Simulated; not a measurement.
# CHGaS (triplet): one geometry, many settings

Aim: run CHGaS (triplet) at one geometry under a spread of methods and options, and see what each costs and gives.

Program: an electronic-structure code, Gaussian basis. Level of theory: the settings change from run to run. These are calculated values, not measurements.

26 further runs of the same task are left out: 2 for a known fault of the program, 10 that didn't finish, 14 set aside as unsound or not needed.

**1. The geometry**

The geometry is a PBE0/def2-TZVP stationary point (not a proven minimum). No spin-orbit coupling is included. The filled d shell of Ga may be among the frozen orbitals whatever the setting's name suggests; the logs give the count.

4 atoms, charge 0, spin multiplicity 3.

Atoms are counted from 1 here; the program's logs count them from 0.

Bond lengths: Ga1–C2 1.994 Å, C2–S3 1.684 Å, S3–H4 1.353 Å. Angles: Ga1–C2–S3 163.2°, C2–S3–H4 99.1°.

**2. BCCD/cc-pVDZ**

File in.yaml:

```yaml
crystal:
  periodic: [false, false, false]
  atoms:
    - {symbol: Ga, position_ang: [-0.000001, -0.315610, 2.430018]}
    - {symbol: C, position_ang: [-0.000043, -0.107891, 0.446447]}
    - {symbol: S, position_ang: [0.000000, -0.424142, -1.207132]}
    - {symbol: H, position_ang: [0.000043, 0.847643, -1.669333]}
basis:
  gaussian: {orbitals: cc-pVDZ}
magnetization: {spin_polarized: false, initial_magnetization: 2}
hamiltonian: {xc: {name: PBE0}}
correlation: {method: bccd, electrons: outside_noble_gas}
scf: {lower_state_search: off}
```

The run is started by

```console
dft run in.yaml --threads 1 --pin off --events-out ev --progress --plain --max-ram 2393MiB
```

The program printed, shortened:

```text
Functional definition: PBE0
  name "PBE0"
  cite "Adamo & Barone, J. Chem. Phys. 110, 6158 (1999) doi:10.1063/1.478522"
  cite "Perdew, Burke & Ernzerhof, Phys. Rev. Lett. 77, 3865 (1996) doi:10.1103/PhysRevLett.77.3865"
  parent pbe
[...]
696 factors; integrals over basis functions are off by at most 1.4e-3 eV
[...]
mean field -64250.62860449 eV, -2361.1670505748 hartree, gradient 7.8e-6 eV, S^2 2.000000; 0 other end points of the search recorded, 0 dependent functions left out
20 core orbitals not correlated: weight in the atoms' cores, before any rotation towards them, 0.994 or more for the frozen orbitals, at most 0.003 for the correlated occupied ones
reference -64193.93530163 eV, -2359.0836101229 hartree; 8, 6 occupied and 36, 38 virtual orbitals, 696 factors
second order -7.83908949 eV of doubles, -0.37608900 eV of singles
cycle   1  -8.56176956 eV  change   -3.4e-1 eV  update   9.3e-2
[...]
cycle  14  -8.91977919 eV  change   -2.6e-7 eV  update   8.8e-6
Total energy: -64202.85508082 eV, -2359.4114059620 hartree
Checks for a lower state left out: stability, starts, cluster_reference, orbital_swaps, neighbouring_geometries, increment
```

It took 7 s on 1 thread of Arm Neoverse N1, shared host.

From the report: correlation -8.9198 eV; largest double amplitude 0.07.

**3. HF/cc-pVDZ**

File in.yaml:

```yaml
crystal:
  periodic: [false, false, false]
  atoms:
    - {symbol: Ga, position_ang: [-0.000001, -0.315610, 2.430018]}
    - {symbol: C, position_ang: [-0.000043, -0.107891, 0.446447]}
    - {symbol: S, position_ang: [0.000000, -0.424142, -1.207132]}
    - {symbol: H, position_ang: [0.000043, 0.847643, -1.669333]}
basis:
  gaussian: {orbitals: cc-pVDZ, fitting: {mean_field: def2-universal-jkfit}}
magnetization: {spin_polarized: true, initial_magnetization: 2}
hamiltonian: {xc: hf}
output: {forces: true, orbitals: {seedname: orbitals}}
```

Same command.

The program printed, shortened:

```text
Functional definition: HF
  name "HF"
  cite "Fock, Z. Phys. 61, 126 (1930) doi:10.1007/BF01340294"
  parent pbe
[...]
487 factors; integrals over basis functions are off by at most 3.4e-1 eV
[...]
mean field -64194.83400173 eV, -2359.1166367422 hartree, gradient 1.8e-5 eV, S^2 2.066859; 0 other end points of the search recorded, 0 dependent functions left out
[...]
reference -64194.83400173 eV, -2359.1166367422 hartree; 28, 26 occupied and 36, 38 virtual orbitals, 487 factors
Total energy: -64194.83400173 eV, -2359.1166367422 hartree
Atom 0 at    -0.000001    -0.315610     2.430018 Å, force     0.000003    -0.019585     0.225013 eV/Å
Atom 1 at    -0.000043    -0.107891     0.446447 Å, force    -0.000038     0.282145     1.201335 eV/Å
Atom 2 at     0.000000    -0.424142    -1.207132 Å, force     0.000042    -0.065086    -1.491017 eV/Å
Atom 3 at     0.000043     0.847643    -1.669333 Å, force    -0.000007    -0.197474     0.064669 eV/Å
Dipole moment:     0.000013     0.176982    -0.003476 e Å
```

Wall time 5.5 s (1 thread of Arm Neoverse N1, shared host).

From the report: ⟨S²⟩ of the determinant 2.067 (pure triplet: 2.00).

**4. CCSD(T) on ROHF/6-31G**

File in.yaml:

```yaml
crystal:
  periodic: [false, false, false]
  atoms:
    - {symbol: Ga, position_ang: [-0.000001, -0.315610, 2.430018]}
    - {symbol: C, position_ang: [-0.000043, -0.107891, 0.446447]}
    - {symbol: S, position_ang: [0.000000, -0.424142, -1.207132]}
    - {symbol: H, position_ang: [0.000043, 0.847643, -1.669333]}
basis:
  gaussian: {orbitals: 6-31G, fitting: {mean_field: def2-universal-jkfit}}
magnetization: {spin_polarized: false, initial_magnetization: 2}
correlation: {method: ccsd_t, electrons: outside_noble_gas}
scf: {lower_state_search: off}
output: {forces: true}
```

The command is unchanged.

The program printed, shortened:

```text
Functional definition: HF
  name "HF"
  cite "Fock, Z. Phys. 61, 126 (1930) doi:10.1007/BF01340294"
  parent pbe
[...]
487 factors; integrals over basis functions are off by at most 7.2e-2 eV
[...]
mean field -64184.42741622 eV, -2358.7342017788 hartree, gradient 2.0e-6 eV, S^2 2.000000; 0 other end points of the search recorded, 0 dependent functions left out
20 core orbitals not correlated: weight in the atoms' cores, before any rotation towards them, 0.976 or more for the frozen orbitals, at most 0.015 for the correlated occupied ones
reference -64184.42741622 eV, -2358.7342017788 hartree; 8, 6 occupied and 25, 27 virtual orbitals, 487 factors
second order -3.63357047 eV of doubles, -0.10682735 eV of singles
cycle   1  -4.28401731 eV  change   -5.4e-1 eV  update   9.7e-2
[...]
cycle  18  -4.69157816 eV  change   -2.9e-7 eV  update   9.2e-7
perturbative correction -0.12153877 eV, -0.0044664673 hartree
[...]
Total energy: -64189.24053315 eV, -2358.9110805634 hartree
Atom 0 at    -0.000001    -0.315610     2.430018 Å, force    -0.000004    -0.013541     0.338869 eV/Å
Atom 1 at    -0.000043    -0.107891     0.446447 Å, force    -0.000075     0.531398     3.131271 eV/Å
Atom 2 at     0.000000    -0.424142    -1.207132 Å, force     0.000048    -1.441102    -2.979248 eV/Å
Atom 3 at     0.000043     0.847643    -1.669333 Å, force     0.000032     0.923244    -0.490892 eV/Å
Dipole moment:     0.000018     0.218296    -0.110724 e Å
Checks for a lower state left out: starts, cluster_reference, orbital_swaps, neighbouring_geometries, increment
```

It took 6.5 s on 1 thread of Arm Neoverse N1, shared host.

From the report: correlation -4.8131 eV; T1 0.036; largest double amplitude 0.07.

**5. NEVPT2(2,7)/STO-3G**

File in.yaml:

```yaml
crystal:
  periodic: [false, false, false]
  atoms:
    - {symbol: Ga, position_ang: [-0.000001, -0.315610, 2.430018]}
    - {symbol: C, position_ang: [-0.000043, -0.107891, 0.446447]}
    - {symbol: S, position_ang: [0.000000, -0.424142, -1.207132]}
    - {symbol: H, position_ang: [0.000043, 0.847643, -1.669333]}
basis:
  gaussian: {orbitals: STO-3G, fitting: {mean_field: def2-universal-jkfit}}
magnetization: {spin_polarized: false, initial_magnetization: 2}
correlation: {method: sc_nevpt2, electrons: valence, active_space: {window: {electrons: 2, orbitals: 7}}}
```

Launched as before.

The program printed, shortened:

```text
Functional definition: HF
  name "HF"
  cite "Fock, Z. Phys. 61, 126 (1930) doi:10.1007/BF01340294"
  parent pbe
[...]
487 factors; integrals over basis functions are off by at most 1.6e-2 eV
[...]
mean field -63457.35969504 eV, -2332.0149558496 hartree, gradient 1.7e-6 eV, S^2 2.000000; 23 other end points of the search recorded, 0 dependent functions left out
reference -63457.35969504 eV, -2332.0149558496 hartree; 28, 26 occupied and 5, 7 virtual orbitals, 487 factors
state -63457.35973918 eV, -2332.0149574714 hartree
state -63457.35973918 eV, -2332.0149574714 hartree; corrected -63460.13914792 eV, -2332.1170988586 hartree
state -63453.72346051 eV, -2331.8813266952 hartree
state -63453.72346051 eV, -2331.8813266952 hartree; corrected -63456.23960514 eV, -2331.9737933050 hartree
state -63457.35973918 eV, -2332.0149574714 hartree; corrected -63460.13914792 eV, -2332.1170988586 hartree
Total energy: -63460.13914792 eV, -2332.1170988586 hartree
```

Run time: 18 s. Hardware: 1 thread of Arm Neoverse N1, shared host.

From the report: 49 determinants; active occupations 1.00, 1.00, 0.00, 0.00, 0.00, 0.00, 0.00.

**6. BCCD(T)/cc-pVDZ**

File in.yaml:

```yaml
crystal:
  periodic: [false, false, false]
  atoms:
    - {symbol: Ga, position_ang: [-0.000001, -0.315610, 2.430018]}
    - {symbol: C, position_ang: [-0.000043, -0.107891, 0.446447]}
    - {symbol: S, position_ang: [0.000000, -0.424142, -1.207132]}
    - {symbol: H, position_ang: [0.000043, 0.847643, -1.669333]}
basis:
  gaussian: {orbitals: cc-pVDZ}
magnetization: {spin_polarized: true, initial_magnetization: 2}
hamiltonian: {xc: {name: r2SCAN}}
correlation: {method: bccd_t, electrons: outside_noble_gas}
scf: {lower_state_search: full}
```

Same command.

The program printed, shortened:

```text
Functional definition: r2SCAN
  name "r2SCAN"
  cite "Furness, Kaplan, Ning, Perdew & Sun, J. Phys. Chem. Lett. 11, 8208 (2020) doi:10.1021/acs.jpclett.0c02405"
  cite "Furness, Kaplan, Ning, Perdew & Sun, J. Phys. Chem. Lett. 11, 9248 (2020) doi:10.1021/acs.jpclett.0c03077"
  parent r2scan
[...]
696 factors; integrals over basis functions are off by at most 1.4e-3 eV
[...]
mean field -64260.98211774 eV, -2361.5475351688 hartree, gradient 5.6e-6 eV, S^2 2.023930; 5 other end points of the search recorded, 0 dependent functions left out
20 core orbitals not correlated: weight in the atoms' cores, before any rotation towards them, 0.994 or more for the frozen orbitals, at most 0.003 for the correlated occupied ones
reference -64193.92374827 eV, -2359.0831855445 hartree; 8, 6 occupied and 36, 38 virtual orbitals, 696 factors
second order -7.80884337 eV of doubles, -0.35390261 eV of singles
cycle   1  -8.46092312 eV  change   -3.0e-1 eV  update   9.3e-2
[...]
cycle  14  -8.83118923 eV  change    3.1e-6 eV  update   1.6e-5
perturbative correction -0.31727452 eV, -0.0116596236 hartree
Total energy: -64203.07221202 eV, -2359.4193853864 hartree
```

It took 48 s on 1 thread of Arm Neoverse N1, shared host.

From the report: ⟨S²⟩ of the determinant 2.024 (pure triplet: 2.00); correlation -9.1485 eV; largest double amplitude 0.07.

**7. All runs side by side**

Where basis and cores are those of an earlier UCCSDT(Q)/cc-pVDZ run (-64203.4519 eV), and the state is the same kind, the miss against it is given.

```csv
level,correlated,functions,energy (eV),from UCCSDT(Q) (meV),time
BCCD/cc-pVDZ (on PBE0 orbitals),outside noble gas,64,-64202.8551,596.8,7 s
HF/cc-pVDZ,,64,-64194.8340,8617.9,5.5 s
CCSD(T) on ROHF/6-31G,outside noble gas,53,-64189.2405,,6.5 s
"NEVPT2(2,7)/STO-3G",valence,33,-63460.1391,,18 s
BCCD(T)/cc-pVDZ (on r2SCAN orbitals),outside noble gas,64,-64203.0722,379.7,48 s
```

**8. Results**

| quantity | value |
| --- | --- |
| runs | 5 |
| quickest | HF/cc-pVDZ, 5.5 s |
| slowest | BCCD(T)/cc-pVDZ (on r2SCAN orbitals), 48 s |

**Reading.** Total energies in different bases, with other cores or another treatment of relativity can't be set against each other. BCCD(T)/cc-pVDZ (on r2SCAN orbitals) took 9 times as long as HF/cc-pVDZ; the jobs differ in more than the method. Among the correlated runs with a miss given, it spans +380 to +597 meV. Hartree-Fock, CASSCF and CASCI lack dynamic correlation by design. Cores frozen from Kohn-Sham orbitals shift the total energy.
